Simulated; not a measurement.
# H2BrO (doublet): trial inputs and their diagnosis at distance O1–H3 along a hydrogen transfer = 1.285 Å

2 inputs are run for H2BrO (doublet) as typed; the log has to tell whether the result can be used and what must change.

Program: an electronic-structure code, Gaussian basis. Level of theory: the settings change from run to run. These are calculated values, not measurements.

6 further runs of the same task are left out: 6 that didn't finish.

## 1. What is computed

The geometry derives from fragments relaxed apart (PBE0/def2-TZVP) and kept rigid, so it is no stationary point. A hydrogen atom is moved between rigid fragments. No spin-orbit coupling is included. 

4 atoms, charge 0, spin multiplicity 2.

Atoms are counted from 1 here; the program's logs count them from 0.

Bond lengths: O1–H2 0.960 Å, H3–Br4 1.530 Å.

## 2. Try 1

Input file in.yaml:

```yaml
crystal:
  periodic: [false, false, false]
  atoms:
    - {symbol: O, position_ang: [-0.962673, -0.231644, 0.000000]}
    - {symbol: H, position_ang: [-1.211982, 0.694932, 0.000000]}
    - {symbol: H, position_ang: [0.322327, -0.231644, 0.000000]}
    - {symbol: Br, position_ang: [1.852327, -0.231644, 0.000000]}
basis:
  gaussian: {orbitals: cc-pVDZ}
magnetization: {spin_polarized: false, initial_magnetization: 1}
correlation: {method: fic_mrcisd_q, electrons: outside_noble_gas, active_space: {window: {electrons: 3, orbitals: 3}, states: [{multiplicity: 2, weights: [0]}]}}
accuracy: high
```

Run with:

```bash
$ dft run in.yaml --threads 1 --pin off --events-out ev --progress --plain --max-ram 2393MiB
```

Output:

```text
Error: set 0 asks for 1 states and needs as many positive weights; it has [0.0]
```

Wall time 0.03 s (1 thread of Arm Neoverse V2, shared host).

What is wrong: The run was refused. The list of states asked for (weights, spin or count) can't be met. Cure: mend what the message names.

## 3. Try 2

Input file in.yaml:

```yaml
crystal:
  periodic: [false, false, false]
  atoms:
    - {symbol: O, position_ang: [-0.962673, -0.231644, 0.000000]}
    - {symbol: H, position_ang: [-1.211982, 0.694932, 0.000000]}
    - {symbol: H, position_ang: [0.322327, -0.231644, 0.000000]}
    - {symbol: Br, position_ang: [1.852327, -0.231644, 0.000000]}
basis:
  gaussian: {orbitals: 6-31G, point_charges: [{charge: 1.00, position_ang: [6.337, -0.710, 0.724]}]}
magnetization: {spin_polarized: false, initial_magnetization: 1}
correlation: {method: fic_nevpt4_sd, electrons: outside_noble_gas, active_space: {window: {electrons: 1, orbitals: 2}, states: [{multiplicity: 2, weights: [0.5, 1, 1, 0.5]}]}}
```

Same command.

Output:

```text
Functional definition: HF
  name "HF"
  cite "Fock, Z. Phys. 61, 126 (1930) doi:10.1007/BF01340294"
  parent pbe
  exchange = exact_x
  correlation = 0
659 factors; integrals over basis functions are off by at most 8.1e-8 eV
mean field evaluation 1: about -72051.8776 eV, gradient 2.6e1 eV
mean field evaluation 2: about -72051.8805 eV, gradient 2.6e1 eV
mean field evaluation 4: about -72054.1416 eV, gradient 4.2e0 eV
mean field evaluation 8: about -72054.8978 eV, gradient 4.7e-1 eV
mean field evaluation 16: about -72054.9026 eV, gradient 2.3e-1 eV
mean field evaluation 32: about -72055.1266 eV, gradient 8.4e-1 eV
mean field evaluation 64: about -72052.0397 eV, gradient 2.5e1 eV
mean field evaluation 96: about -72054.8759 eV, gradient 8.6e-2 eV
mean field -72055.17953295 eV, -2647.9790070809 hartree, gradient 8.7e-6 eV, S^2 0.750000; 8 other end points of the search recorded, 0 dependent functions left out
reference -72055.17953295 eV, -2647.9790070809 hartree; 23, 22 occupied and 19, 20 virtual orbitals, 659 factors
Error: 4 states are sought, and the space of determinants holds 2 states of this symmetry and spin
```

It took 1.7 s on 1 thread of Arm Neoverse V2, shared host.

**Diagnosis.** The run stopped with an error. It says: «4 states are sought, and the space of determinants holds 2 states of this symmetry and spin». Cure: ask for fewer states or enlarge the space.

## 4. How the runs ended

```
try                  level                ended                                                                                        cause    time
  1  MRCISD+Q(3,3)/cc-pVDZ              refused                           the list of states asked for (weights, spin or count) can't be met  0.03 s
  2  NEVPT4(SD)(1,2)/6-31G  stopped by an error  4 states are sought, and the space of determinants holds 2 states of this symmetry and spin   1.7 s
```

1 refused, 1 stopped by an error.
